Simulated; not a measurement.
# CaAg2Ge2: element swaps in one structure, part 4 of 4

The structure type of CaAg2Ge2 is kept and its elements are changed: Ca → Sn. Wanted are volume, gap and formation energy of each.

DFT PBEsol, scalar-relativistic, plane waves, PAW. The steps go on from the part before.

**7. Full relaxation (Ag2SnGe2)**

input.yaml reads:

```yaml
crystal:
  lattice:
    - [-2.1017486535, 2.1017486535, 5.7005552283]
    - [2.1017486535, -2.1017486535, 5.7005552283]
    - [2.1017486535, 2.1017486535, -5.7005552283]
  atoms:
    - { symbol: Sn, position: [0.0, 0.0, 0.0] }
    - { symbol: Ag, position: [0.75, 0.25, 0.5] }
    - { symbol: Ag, position: [0.25, 0.75, 0.5] }
    - { symbol: Ge, position: [0.3917831757, 0.3917831757, 0.0] }
    - { symbol: Ge, position: [0.6082168243, 0.6082168243, 0.0] }
basis:
  ecutwfc: 420
kpoints:
  mp_grid: { grid: [12, 12, 12] }
hamiltonian:
  xc: pbesol
scf:
  occupations: { method: gaussian, width: 0.1 }
output:
  forces: true
  stress: true
  eigenvalues: true
  write_density: true
  write_potential: true
  elf: true
  volumetric_format: npy
relax:
  adjacent_minimum: "off"
  f_tol: 0.01
  max_steps: 60
  cell: { stress_tol: 0.1 }
```

Launch:

```bash
$ dft run input.yaml --threads 1 --pin off --max-ram 2560MiB --backend cpu --events-out ev --progress --plain --runs-dir out
```

The program printed:

```text
Warning: RAYON_NUM_THREADS=1 ignored (pool sized by the plan → 1); use --threads N
Engine: dft, x86_64-unknown-linux-gnu
Pseudopotentials: kind: paw
Pseudopotential: Sn, paw, valence charge 14, recommended cutoff 420 eV (normal), Sn.paw
Pseudopotential: Ag, paw, valence charge 19, recommended cutoff 420 eV (normal), Ag.paw
Pseudopotential: Ge, paw, valence charge 14, recommended cutoff 420 eV (normal), Ge.paw
Functional definition: PBEsol
  exchange = pbesol_x
  correlation = pbesol_c
Crystal: 5 atoms, lattice volume = 100.725 Å³
Basis set: ecut = 420 eV, 1967 PW (Γ), exchange–correlation on 90×90×90 points (8 copies of the dense FFT grid, shifted against one another)
Bands: 48, of which v1, the nominal top of the filled ones, is band 40 counted from 1 (39 counted from 0)
Symmetry: 16 space group operations
Space group: I4/mmm (ITA 139), of the structure as read, at distance tolerance 4.7e-5 Å
k-points: 163 of 1728
Non-local potential: Sn, projectors of the file, l = 0: 2, l = 1: 2, l = 2: 2, l = 3: 2
Non-local potential: Ag, projectors of the file, l = 0: 3, l = 1: 2, l = 2: 2, l = 3: 1
Non-local potential: Ge, projectors of the file, l = 0: 2, l = 1: 2, l = 2: 3, l = 3: 1
PAW form: soft (Blöchl's): semilocal exchange-correlation on the pseudo side does not see the compensation charge
PAW frozen core: Sn, regenerated for the run's functional, and the local potential with it (the file was generated under x = pbe(κ = 0.804, μ = 0.2195149727645171), c = pbe(β = 0.06672455060314922))
PAW frozen core: Ag, regenerated for the run's functional, and the local potential with it (the file was generated under x = pbe(κ = 0.804, μ = 0.2195149727645171), c = pbe(β = 0.06672455060314922))
PAW frozen core: Ge, regenerated for the run's functional, and the local potential with it (the file was generated under x = pbe(κ = 0.804, μ = 0.2195149727645171), c = pbe(β = 0.06672455060314922))
PAW one-centre angular grid: Sn, 590 points (default); XC on 64 Gauss nodes
PAW one-centre angular grid: Ag, 590 points (default); XC on 64 Gauss nodes
PAW one-centre angular grid: Ge, 590 points (default); XC on 64 Gauss nodes
Initial density: superposition of atomic densities (neutral atoms: chi_scale 0, normalization atom), corrected by the library's trained network
Initial wavefunctions: pseudopotential atomic-orbital guess
Functional: x = pbesol(κ = 0.804, μ = 0.12345679012345678), c = pbesol(β = 0.046)
SCF iter   1: F=—  HF=-29500.511509 eV  |F-HF|=—  |Δ(HF+E_count)|=         —  Δρ=6.63e-3  dr2=4.32e-2  ethr=1.77e-3  ⟨swp⟩=6.4  Hψ=26961  notcnv=0  defer=13
preconditioner: auto → Kerker (q_TF=auto, 2.626 Å⁻¹)  [metal: Δε(μ)=0.024 eV  Ē_g=17.388 eV  σ=0.100 eV  W_gap=0.13  n_scr=32 (ndim 8)  ℏωp=29.6 eV  f_vac=0.000  D(μ)=1.88/eV (n_scr^D=10)]
SCF iter   2: F=—  HF=-29500.499715 eV  |F-HF|=—  |Δ(HF+E_count)|=   1.18e-2  Δρ=1.71e-3  dr2=2.63e-3  ethr=5.40e-5  ⟨swp⟩=2.1  Hψ=12066  notcnv=0  defer=36
SCF iter   3: F=—  HF=-29500.499189 eV  |F-HF|=—  |Δ(HF+E_count)|=   5.25e-4  Δρ=8.49e-4  dr2=6.88e-4  ethr=3.29e-6  ⟨swp⟩=2.6  Hψ=10907  notcnv=0  defer=36
SCF iter   4: F=—  HF=-29500.499080 eV  |F-HF|=—  |Δ(HF+E_count)|=   1.10e-4  Δρ=1.58e-4  dr2=5.20e-5  ethr=8.60e-7  ⟨swp⟩=2.6  Hψ=12603  notcnv=0  defer=36
SCF iter   5: F=—  HF=-29500.499120 eV  |F-HF|=—  |Δ(HF+E_count)|=   4.04e-5  Δρ=7.70e-5  dr2=1.14e-5  ethr=6.50e-8  ⟨swp⟩=2.0  Hψ=12609  notcnv=0  defer=36
SCF iter   6: F=—  HF=-29500.499117 eV  |F-HF|=—  |Δ(HF+E_count)|=   3.20e-6  Δρ=3.39e-5  dr2=1.02e-6  ethr=1.42e-8  ⟨swp⟩=2.0  Hψ=12640  notcnv=0  defer=36
SCF iter   7: F=—  HF=-29500.499117 eV  |F-HF|=—  |Δ(HF+E_count)|=   2.12e-7  Δρ=8.72e-6  dr2=1.04e-7  ethr=1.28e-9  ⟨swp⟩=2.0  Hψ=12586  notcnv=0  defer=36
SCF iter   8: F=-29500.499117 eV  HF=-29500.499117 eV  |F-HF|=5.65e-9  |Δ(HF+E_count)|=   9.20e-9  Δρ=3.43e-6  dr2=1.53e-8  ethr=1.25e-10  ⟨swp⟩=11.9  Hψ=47832  notcnv=0
SCF 1 converged in 8 iterations: F = -29500.499117 eV  dr2 = 1.53e-8
relax step   1: F+E_penalty+E_count = -29500.49911671 eV  Δ(F+E_penalty+E_count) = +0.000e0 eV  max|allowed force component| = 1.905e-2 eV/Å  Δτ_max = 0.0000 Å  P = -0.004 GPa  Ω = 100.725 Å³  (8 SCF iters, dr2 threshold 1.00e-7 eV, accepted)
Crystal: 5 atoms, lattice volume = 100.573 Å³
Basis set: ecut = 420 eV, 1959 PW (Γ), exchange–correlation on 90×90×90 points (8 copies of the dense FFT grid, shifted against one another)
Initial density: handed on by an earlier stage of this run
Initial wavefunctions: those handed on with the density
iter 1 solved again at ethr=2.21e-7 eV; its pass at ethr=3.10e-3 eV (dr2=1.77e-4 eV) is discarded
SCF iter   1: F=—  HF=-29500.500110 eV  |F-HF|=—  |Δ(HF+E_count)|=         —  Δρ=2.35e-4  dr2=5.96e-5  ethr=2.21e-7  ⟨swp⟩=3.0  Hψ=35630  notcnv=0
preconditioner: auto → Kerker (q_TF=auto, 2.626 Å⁻¹)  [metal: Δε(μ)=0.015 eV  Ē_g=17.444 eV  σ=0.100 eV  W_gap=0.09  n_scr=32 (ndim 8)  ℏωp=29.6 eV  f_vac=0.000  D(μ)=1.83/eV (n_scr^D=10)]
SCF iter   2: F=—  HF=-29500.500105 eV  |F-HF|=—  |Δ(HF+E_count)|=   4.96e-6  Δρ=1.43e-4  dr2=2.88e-5  ethr=7.45e-8  ⟨swp⟩=1.0  Hψ=7824  notcnv=0
SCF iter   3: F=—  HF=-29500.500099 eV  |F-HF|=—  |Δ(HF+E_count)|=   6.60e-6  Δρ=2.24e-5  dr2=1.10e-6  ethr=3.60e-8  ⟨swp⟩=2.0  Hψ=9608  notcnv=0
SCF iter   4: F=-29500.500098 eV  HF=-29500.500099 eV  |F-HF|=1.43e-7  |Δ(HF+E_count)|=   1.88e-7  Δρ=1.25e-5  dr2=1.52e-7  ethr=2.85e-10  ⟨swp⟩=10.5  Hψ=50762  notcnv=0
SCF 2 converged in 4 iterations: F = -29500.500098 eV  dr2 = 1.52e-7
relax step   2: F+E_penalty+E_count = -29500.50009843 eV  Δ(F+E_penalty+E_count) = -9.817e-4 eV  max|allowed force component| = 8.123e-3 eV/Å  Δτ_max = 0.0039 Å  P = +0.077 GPa  Ω = 100.573 Å³  energy of the carried Pulay correction = +3.414e-5 eV  (4 SCF iters, dr2 threshold 2.28e-7 eV, accepted)
Crystal: 5 atoms, lattice volume = 100.747 Å³
iter 1 solved again at ethr=2.39e-7 eV; its pass at ethr=3.10e-3 eV (dr2=1.91e-4 eV) is discarded
SCF iter   1: F=—  HF=-29500.500269 eV  |F-HF|=—  |Δ(HF+E_count)|=         —  Δρ=3.88e-4  dr2=1.59e-4  ethr=2.39e-7  ⟨swp⟩=3.0  Hψ=35194  notcnv=0
preconditioner: auto → Kerker (q_TF=auto, 2.625 Å⁻¹)  [metal: Δε(μ)=0.014 eV  Ē_g=17.434 eV  σ=0.100 eV  W_gap=0.08  n_scr=32 (ndim 8)  ℏωp=29.6 eV  f_vac=0.000  D(μ)=1.81/eV (n_scr^D=10)]
SCF iter   2: F=—  HF=-29500.500242 eV  |F-HF|=—  |Δ(HF+E_count)|=   2.71e-5  Δρ=1.65e-4  dr2=2.42e-5  ethr=1.99e-7  ⟨swp⟩=2.0  Hψ=9723  notcnv=0
SCF iter   3: F=—  HF=-29500.500278 eV  |F-HF|=—  |Δ(HF+E_count)|=   3.55e-5  Δρ=7.22e-5  dr2=5.87e-6  ethr=3.02e-8  ⟨swp⟩=1.2  Hψ=7852  notcnv=0
SCF iter   4: F=—  HF=-29500.500277 eV  |F-HF|=—  |Δ(HF+E_count)|=   1.28e-6  Δρ=1.51e-5  dr2=4.36e-7  ethr=7.33e-9  ⟨swp⟩=2.0  Hψ=10352  notcnv=0
SCF iter   5: F=-29500.500276 eV  HF=-29500.500276 eV  |F-HF|=9.88e-8  |Δ(HF+E_count)|=   8.55e-8  Δρ=5.77e-6  dr2=7.11e-8  ethr=1.54e-10  ⟨swp⟩=9.0  Hψ=50671  notcnv=0
SCF 3 converged in 5 iterations: F = -29500.500276 eV  dr2 = 7.11e-8
relax step   3: F+E_penalty+E_count = -29500.50027639 eV  Δ(F+E_penalty+E_count) = -1.780e-4 eV  max|allowed force component| = 1.538e-2 eV/Å  Δτ_max = 0.0039 Å  P = -0.091 GPa  Ω = 100.747 Å³  energy of the carried Pulay correction = -4.906e-6 eV  (5 SCF iters, dr2 threshold 1.23e-7 eV, accepted)
Crystal: 5 atoms, lattice volume = 100.617 Å³
iter 1 solved again at ethr=3.18e-8 eV; its pass at ethr=3.10e-3 eV (dr2=2.54e-5 eV) is discarded
SCF iter   1: F=—  HF=-29500.500314 eV  |F-HF|=—  |Δ(HF+E_count)|=         —  Δρ=1.63e-4  dr2=3.72e-5  ethr=3.18e-8  ⟨swp⟩=2.0  Hψ=31968  notcnv=0
preconditioner: auto → Kerker (q_TF=auto, 2.626 Å⁻¹)  [metal: Δε(μ)=0.014 eV  Ē_g=17.439 eV  σ=0.100 eV  W_gap=0.08  n_scr=32 (ndim 8)  ℏωp=29.6 eV  f_vac=0.000  D(μ)=1.81/eV (n_scr^D=10)]
SCF iter   2: F=—  HF=-29500.500326 eV  |F-HF|=—  |Δ(HF+E_count)|=   1.23e-5  Δρ=5.67e-5  dr2=3.70e-6  ethr=3.18e-8  ⟨swp⟩=2.0  Hψ=10054  notcnv=0
SCF iter   3: F=—  HF=-29500.500350 eV  |F-HF|=—  |Δ(HF+E_count)|=   2.37e-5  Δρ=2.68e-5  dr2=8.09e-7  ethr=4.62e-9  ⟨swp⟩=1.1  Hψ=7836  notcnv=0
SCF iter   4: F=—  HF=-29500.500350 eV  |F-HF|=—  |Δ(HF+E_count)|=   1.43e-7  Δρ=5.26e-6  dr2=2.96e-8  ethr=1.01e-9  ⟨swp⟩=2.2  Hψ=10289  notcnv=0
SCF iter   5: F=-29500.500350 eV  HF=-29500.500350 eV  |F-HF|=5.30e-9  |Δ(HF+E_count)|=   5.47e-9  Δρ=1.77e-6  dr2=5.48e-9  ethr=1.85e-11  ⟨swp⟩=7.1  Hψ=40398  notcnv=0
SCF 4 converged in 5 iterations: F = -29500.500350 eV  dr2 = 5.48e-9
relax step   4: F+E_penalty+E_count = -29500.50034973 eV  Δ(F+E_penalty+E_count) = -7.334e-5 eV  max|allowed force component| = 3.421e-3 eV/Å  Δτ_max = 0.0011 Å  P = +0.017 GPa  Ω = 100.617 Å³  energy of the carried Pulay correction = +2.442e-5 eV  (5 SCF iters, dr2 threshold 1.48e-8 eV, accepted)
Initial wavefunctions: pseudopotential atomic-orbital guess (no wavefunctions were taken with the density)
iter 1 solved again at ethr=4.30e-8 eV; its pass at ethr=3.10e-3 eV (dr2=3.44e-5 eV) is discarded
SCF iter   1: F=—  HF=-29500.500231 eV  |F-HF|=—  |Δ(HF+E_count)|=         —  Δρ=2.08e-4  dr2=9.20e-7  ethr=4.30e-8  ⟨swp⟩=3.9  Hψ=46018  notcnv=0
preconditioner: auto → Kerker (q_TF=auto, 2.626 Å⁻¹)  [metal: Δε(μ)=0.014 eV  Ē_g=17.440 eV  σ=0.100 eV  W_gap=0.08  n_scr=32 (ndim 8)  ℏωp=29.6 eV  f_vac=0.000  D(μ)=1.81/eV (n_scr^D=10)]
SCF iter   2: F=—  HF=-29500.500303 eV  |F-HF|=—  |Δ(HF+E_count)|=   7.22e-5  Δρ=1.05e-4  dr2=2.38e-7  ethr=1.15e-9  ⟨swp⟩=2.0  Hψ=9593  notcnv=0
SCF iter   3: F=—  HF=-29500.500314 eV  |F-HF|=—  |Δ(HF+E_count)|=   1.12e-5  Δρ=8.56e-7  dr2=7.81e-10  ethr=2.98e-10  ⟨swp⟩=1.0  Hψ=7824  notcnv=0
SCF iter   4: F=—  HF=-29500.500314 eV  |F-HF|=—  |Δ(HF+E_count)|=  7.28e-10  Δρ=3.71e-7  dr2=3.59e-10  ethr=1.00e-12  ⟨swp⟩=8.2  Hψ=41114  notcnv=0
SCF iter   5: F=-29500.500314 eV  HF=-29500.500314 eV  |F-HF|=8.00e-11  |Δ(HF+E_count)|=  5.09e-11  Δρ=1.66e-7  dr2=1.02e-10  ethr=1.00e-12  ⟨swp⟩=5.9  Hψ=32100  notcnv=0
SCF 5 converged in 5 iterations: F = -29500.500314 eV  dr2 = 1.02e-10
relax step   5: F+E_penalty+E_count = -29500.50031421 eV  Δ(F+E_penalty+E_count) = +3.552e-5 eV  max|allowed force component| = 3.428e-3 eV/Å  Δτ_max = 0.0000 Å  P = +0.017 GPa  Ω = 100.617 Å³  stress off target by 2.45e-2 GPa  SCF on the basis re-selected at this cell (its energy is not comparable with the rows above)  (5 SCF iters)
basis re-selected at this cell: Δ(F+E_penalty+E_count) = +3.552e-5 eV, ΔP = +0.000 GPa vs the last step (what re-selecting the basis moved, of the pressure what is left beyond the Pulay correction that the steps carried, after the strain that the cell walked since its last selection, with what the two solves' SCF thresholds leave and, on support functions, any second-order correction that the steps lacked; it is no measure of the basis error at this ecutwfc). This SCF's stress stands 2.45e-2 GPa from its target on what of the cell is left free (relax.cell.stress_tol is 1.00e-1 GPa) and its largest allowed force component is 3.43e-3 eV/Å (relax.f_tol is 1.00e-2 eV/Å): within both
SCF converged after 5 iterations
Free energy (F): -29500.500314 eV
Harris-Foulkes:  -29500.500314 eV  (|F-HF|=8.00e-11)
Internal energy: -29500.491243 eV  (E = F + TS)
E sigma→0 (E₀):  -29500.495779 eV
Entropy (-TS):   -0.009071 eV (-1.814 meV/atom)
Fermi energy:    12.837496 eV
--- Per-component energies (eV) ---
  E_band       = -888.077614
  E_kinetic    = 1462.908559
  E_local      = -10811.772326  (includes V_loc(G=0)·N_el)
  E_nonlocal   = 970.907362
  E_hartree    = 4989.535940
  E_xc         = -897.858572
  E_vxc        = -696.436532  (∫ρ·V_xc dr)
  E_paw        = -15686.175881  (= ΣΔE_a)
  E_vpaw       = -1792.758183  (= ΣTr[D̂ρ^β])
  E_aug_tail   = 0.001268  (compensation charges beyond the density's cutoff)
  E_ewald      = -9530.803783
  E_core_change = 2.766190  (= ΣΔE_core)
  E_smearing   = -0.009071  (= −TS)
  E_closure    = 0.000000  (closes the sum)
  Σ components = -29500.500314   (vs F -29500.500314, Δ=0.00e0)
--- Forces (eV/Å), atoms counted from 1 ---
  atom   1  Sn     0.00000000     0.00000000    -0.00000000
  atom   2  Ag     0.00000000     0.00000000     0.00000000
  atom   3  Ag    -0.00000000     0.00000000    -0.00000000
  atom   4  Ge     0.00000000    -0.00000000     0.00342844
  atom   5  Ge     0.00000000    -0.00000000    -0.00342844
  max |Σ_I F_I| component: 3.47e-18 eV/Å
--- Stress (GPa, compression-positive) ---
        0.024504      -0.000000      -0.000000
       -0.000000       0.024504      -0.000000
       -0.000000      -0.000000       0.001381
  P = ⅓ Tr σ = 0.0168 GPa (0.168 kbar)
--- Band table (eV; the first three rows and the last of 163) ---
  k-point 0: bands = ["-79.5631", "-79.5550", "-43.0938", "-43.0938", "-43.0616", "-43.0501", "-43.0341", "-43.0341", "-11.8575", "-11.7870", "-11.7870", "-11.7551", "-11.7491", "-11.7454", "-11.7359", "-11.7021", "-11.7021", "-11.6397", "-8.6564", "-8.6414", "-8.6414", "-8.6321", "-8.6248", "1.1990", "4.4663", "6.0374", "6.8198", "7.0024", "7.0024", "7.3165", "8.2574", "8.2574", "8.3034", "8.3616", "8.7796", "8.9978", "9.4060", "12.0100", "12.0100", "12.6802", "12.6802", "14.2105", "15.7025", "16.8941", "17.8885", "17.8885", "18.5460", "18.8741"]
  k-point 1: bands = ["-79.5628", "-79.5553", "-43.0942", "-43.0894", "-43.0612", "-43.0505", "-43.0386", "-43.0338", "-11.8574", "-11.7873", "-11.7870", "-11.7547", "-11.7490", "-11.7451", "-11.7361", "-11.7022", "-11.7020", "-11.6396", "-8.6555", "-8.6418", "-8.6416", "-8.6304", "-8.6259", "1.3021", "4.4965", "6.0852", "6.7776", "6.9165", "7.0546", "7.3219", "8.2547", "8.3363", "8.3391", "8.3491", "8.7258", "8.9076", "9.2246", "11.6093", "12.0020", "12.4196", "12.5471", "15.0407", "16.2929", "16.6506", "17.4650", "17.9702", "18.5847", "18.6502"]
  k-point 2: bands = ["-79.5621", "-79.5560", "-43.0953", "-43.0776", "-43.0602", "-43.0515", "-43.0506", "-43.0329", "-11.8570", "-11.7881", "-11.7871", "-11.7538", "-11.7490", "-11.7442", "-11.7367", "-11.7025", "-11.7019", "-11.6391", "-8.6532", "-8.6428", "-8.6423", "-8.6290", "-8.6259", "1.6024", "4.5738", "5.9657", "6.6374", "7.1266", "7.2030", "7.3370", "8.2125", "8.2901", "8.3249", "8.5841", "8.5846", "8.7597", "8.8795", "10.8255", "11.0626", "11.9741", "13.8113", "14.6847", "16.3412", "17.6030", "17.9259", "18.1778", "18.2262", "18.7290"]
  k-point 162: bands = ["-79.5631", "-79.5550", "-43.0938", "-43.0938", "-43.0616", "-43.0501", "-43.0341", "-43.0341", "-11.8576", "-11.7870", "-11.7870", "-11.7568", "-11.7481", "-11.7437", "-11.7368", "-11.7021", "-11.7021", "-11.6396", "-8.6563", "-8.6416", "-8.6416", "-8.6322", "-8.6248", "1.7139", "3.2289", "5.7756", "6.8200", "7.1730", "7.1730", "7.1784", "8.2174", "8.2174", "8.3205", "8.7796", "8.9455", "9.4060", "10.5517", "10.5517", "12.0335", "13.2870", "14.4527", "15.5438", "15.9132", "15.9132", "16.4596", "16.4596", "18.3299", "18.9593"]
--- Relaxed structure (4 steps of the walk, 4 accepted, 1 SCFs on fresh bases) ---
  F+E_penalty+E_count = -29500.50031421 eV   max|allowed force component| = 3.428e-3 eV/Å   (the final SCF, on the basis selected at the relaxed cell)
  cell:  # Å, volume = 100.6165 Å³
    - [-2.0929840612531003, 2.0929840612531003, 5.742187732159363]
    - [2.0929840612531003, -2.0929840612531003, 5.742187732159363]
    - [2.0929840612531003, 2.0929840612531003, -5.742187732159363]
  atoms:
    - { symbol: Sn, position: [2.662693335456674e-20, 2.6626933354566648e-20, 5.3119459017033e-35] }
    - { symbol: Ag, position: [0.7500000000000001, 0.24999999999999994, 0.5000000000000001] }
    - { symbol: Ag, position: [0.24999999999999994, 0.7500000000000001, 0.5000000000000001] }
    - { symbol: Ge, position: [0.39236851004869444, 0.39236851004869444, 5.85984238078325e-34] }
    - { symbol: Ge, position: [0.6076314899513056, 0.6076314899513056, 6.491748477569256e-34] }
```

Wall time 3.7 min (1 thread of Intel Xeon Platinum 8259CL at 2.50GHz (Skylake/Cascade Lake), shared host); peak memory 0.91 GiB.

Relaxation path:

| step | E - E(step 1) (eV/cell) | largest force component (eV/Å) | pressure (GPa) | volume (Å³) |
| --- | --- | --- | --- | --- |
| 1 | 0.0000 | 0.0191 | 0.00 | 100.73 |
| 2 | -0.0010 | 0.0081 | 0.08 | 100.57 |
| 3 | -0.0012 | 0.0154 | -0.09 | 100.75 |
| 4 | -0.0012 | 0.0034 | 0.02 | 100.62 |
| 5 | -0.0012 | 0.0034 | 0.02 | 100.62 |

Step 1 is the start. Step 5 repeats the geometry before it on a plane-wave basis chosen anew for that cell, so its energy need not be comparable with the rows above.

Lengths and angles in the start's conventional setting:

|  | before | after | change |
| --- | --- | --- | --- |
| a (Å) | 4.203 | 4.186 | -0.4 % |
| b (Å) | 4.203 | 4.186 | -0.4 % |
| c (Å) | 11.401 | 11.484 | +0.7 % |
| volume (Å³/atom) | 20.15 | 20.12 | -0.1 % |
| shortest distance (Å) | 2.468 | 2.472 | +0.2 % |
| space group (0.01 Å) | I4/mmm | I4/mmm | same |

The run keeps the 16 symmetry operations of the start, so it could not have lowered the symmetry.

The maps below are laid out on this run's own conventional cell (a, b, c = 4.186, 4.186, 11.484 Å).

Density in a lattice plane of the grid's cell (edges 4.19 and 11.48 Å, at 0.000 of the third edge), which holds Sn and Ag and Ge.

Ten even steps from '0' (0.05 e/Å³) to '9' (49.87 e/Å³):
```
00000000
00000000
00000000
00001000
00014100
00001000
10000000
90000000
00000000
00000000
00000000
90000000
10000000
00001000
00014100
00001000
00000000
00000000
00000000
30000000
```
Columns run along the first of these edges and rows up along the second, over one cell in 8 and 20 even steps from the bottom left corner. Atoms in the plane (fractional): Sn at (0.00, 0.00), Ag at (0.50, 0.75), Ag at (0.50, 0.25), Ge at (0.00, 0.39), Ge at (0.00, 0.61).

ELF in the same plane.

Ten even steps from '0' (0.00) to '9' (0.85):
```
13321233
33211123
11122211
01246421
22279722
44246424
13422243
01431341
34411144
76310136
34411144
01431341
13422243
44246424
22279722
01246421
11122211
33211123
13321233
01420241
```
Columns run along the first of these edges and rows up along the second, over one cell in 8 and 20 even steps from the bottom left corner. Atoms in the plane (fractional): Sn at (0.00, 0.00), Ag at (0.50, 0.75), Ag at (0.50, 0.25), Ge at (0.00, 0.39), Ge at (0.00, 0.61).

Both are smooth fields of the valence electrons: close to the nuclei they are not physical.

The highest ELF values outside the cores: 0.64 on the Ge–Ge line, 1.2 Å from Ge; 0.48 beside Ge, off the lines to its neighbours, 1.2 Å from Ge.

**8. The crystals compared**

Lengths are those of the vectors of the cell that was run:

| swap | formula | volume (Å³/atom) | a (Å) | b (Å) | c (Å) | gap (eV) | space group | ΔH_f (eV/atom) |
| --- | --- | --- | --- | --- | --- | --- | --- | --- |
| none | CaAg2Ge2 | 19.84 | 6.180 | 6.180 | 6.180 | metal | I4/mmm (139) | -0.351 |
| Ca → Sn | Ag2SnGe2 | 20.12 | 6.460 | 6.460 | 6.460 | metal | I4/mmm (139) | 0.155 |

Lengths are those of the computed cell. ΔH_f is taken against the elements in their standard states, computed with the same functional; temperature and zero-point motion are left out.

**9. What came out**

The summary covers parts 1 to 4. Changes of volume or cell count from the first structure of part 1.

| quantity | value |
| --- | --- |
| relaxed cell (conventional) | a = 4.292 Å, b = 4.292 Å, c = 10.767 Å, α = 90.00°, β = 90.00°, γ = 90.00° |
| space group (0.01 Å) | I4/mmm (No. 139) |
| volume | 19.84 Å³/atom |
| formation energy (elements from runs with the same settings, not shown) | -0.35 eV/atom |
| Ca → Sn (Ag2SnGe2) | 20.12 Å³/atom, gap none (metal), ΔH_f +0.15 eV/atom |

In words: Relaxation lowered the volume by 3.2 %. That is more than thermal expansion of the reported cell explains. Ca → Sn changes the volume per atom by +1.4 %. Both are metals at this level. CaAg2Ge2 has the lowest formation energy in this structure (-0.35 eV/atom). Ag2SnGe2 lies above the elements, so it would not form from them in this structure. A negative value alone does not show stability: other structures and competing compounds were not computed.
